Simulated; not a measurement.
# Ti3Sn: from a guess to a relaxed structure, part 3 of 3

The task: take a trial cell of Ti3Sn to zero force and stress.

DFT PBE, scalar-relativistic, plane waves, PAW. The steps go on from the part before.

**5. Variant: ecutrho_ratio 6, occupations.method methfessel_paxton, occupations.width 0.01**

input.yaml

```yaml
crystal:
  lattice:
    - [2.8877778661, -5.2553344474, 0.0]
    - [2.8877778661, 5.2553344474, 0.0]
    - [0.0, 0.0, 4.7499605162]
  atoms:
    - { symbol: Ti, position: [0.176663334, 0.823336666, 0.25] }
    - { symbol: Ti, position: [0.823336666, 0.176663334, 0.75] }
    - { symbol: Ti, position: [0.1676726279, 0.3149879901, 0.25] }
    - { symbol: Ti, position: [0.3149879901, 0.1676726279, 0.75] }
    - { symbol: Ti, position: [0.8323273721, 0.6850120099, 0.75] }
    - { symbol: Ti, position: [0.6850120099, 0.8323273721, 0.25] }
    - { symbol: Sn, position: [0.6673550673, 0.3326449327, 0.25] }
    - { symbol: Sn, position: [0.3326449327, 0.6673550673, 0.75] }
basis:
  ecutwfc: 420
  ecutrho_ratio: 6
kpoints:
  mp_grid: { grid: [8, 8, 8] }
hamiltonian:
  xc: pbe
scf:
  occupations: { method: methfessel_paxton, width: 0.01 }
output:
  forces: true
  eigenvalues: true
  stress: true
```

The run is started by

```console
dft run input.yaml --threads 1 --pin off --max-ram 2560MiB --backend cpu --events-out ev --progress --plain --runs-dir out
```

Standard output, cut to the lines that bear on the results:

```text
Warning: RAYON_NUM_THREADS=1 ignored (pool sized by the plan → 1); use --threads N
[...]
Pseudopotentials: kind: paw
Pseudopotential: Ti, paw, valence charge 12, recommended cutoff 420 eV (normal), Ti.paw
Pseudopotential: Sn, paw, valence charge 14, recommended cutoff 420 eV (normal), Sn.paw
Functional definition: PBE
[...]
Crystal: 8 atoms, lattice volume = 144.173 Å³
[...]
  atom   5  Ti    -0.00493465     0.01210334    -0.00000000
  atom   6  Ti    -0.00493465    -0.01210334    -0.00000000
  atom   7  Sn     0.00000000     0.00035003    -0.00000000
  atom   8  Sn     0.00000000    -0.00035003     0.00000000
[...]
--- Stress (GPa, compression-positive) ---
       -0.006007      -0.000000       0.000000
       -0.000000      -0.005771      -0.000000
        0.000000      -0.000000      -0.044591
  P = ⅓ Tr σ = -0.0188 GPa (-0.188 kbar)
--- Band table (eV; the first three rows and the last of 105) ---
[...]
```

Run time: 42 s. Hardware: 1 thread of Arm Neoverse V2, shared host; peak memory 0.86 GiB.

| run | ending | energy change | pressure (GPa) | gap (eV) | force (eV/Å) | cycles | time |
| --- | --- | --- | --- | --- | --- | --- | --- |
| step 4 | converged | 0 | 0.0 | 0.00 | 0.00 | - | 5.8 min |
| variant | converged | 0.0 meV/atom (σ→0) | 0.0 | 0.00 | 0.03 | 6 | 42 s |

Changing the numerical grids and smearing moves the energy by 0.0 meV/atom (σ→0 values), and the largest force goes from 0.00 to 0.03 eV/Å.

**6. Results**

The summary covers parts 1 to 3. Changes of volume or cell count from the first structure of part 1.

| quantity | value |
| --- | --- |
| symmetry at the end (tolerance 0.05 Å) | space group Cmcm (No. 63) |
| conventional cell | a = 5.776 Å, b = 10.511 Å, c = 4.750 Å, α = 90.00°, β = 90.00°, γ = 90.00° |
| volume | 18.02 Å³/atom |
| energy over the elements, grey Sn | -0.30 eV/atom |
| gap on the mesh | none (metal) |

In words: The space group Cmcm (No. 63) is kept, and the volume per atom grows by 1.1 % from the first guess. A negative formation energy is needed for stability but isn't enough; other structures and compounds were not set against it here. No finished test with a distortion of lower symmetry is shown, so the end may be a saddle point. Other magnetic orders were not searched.
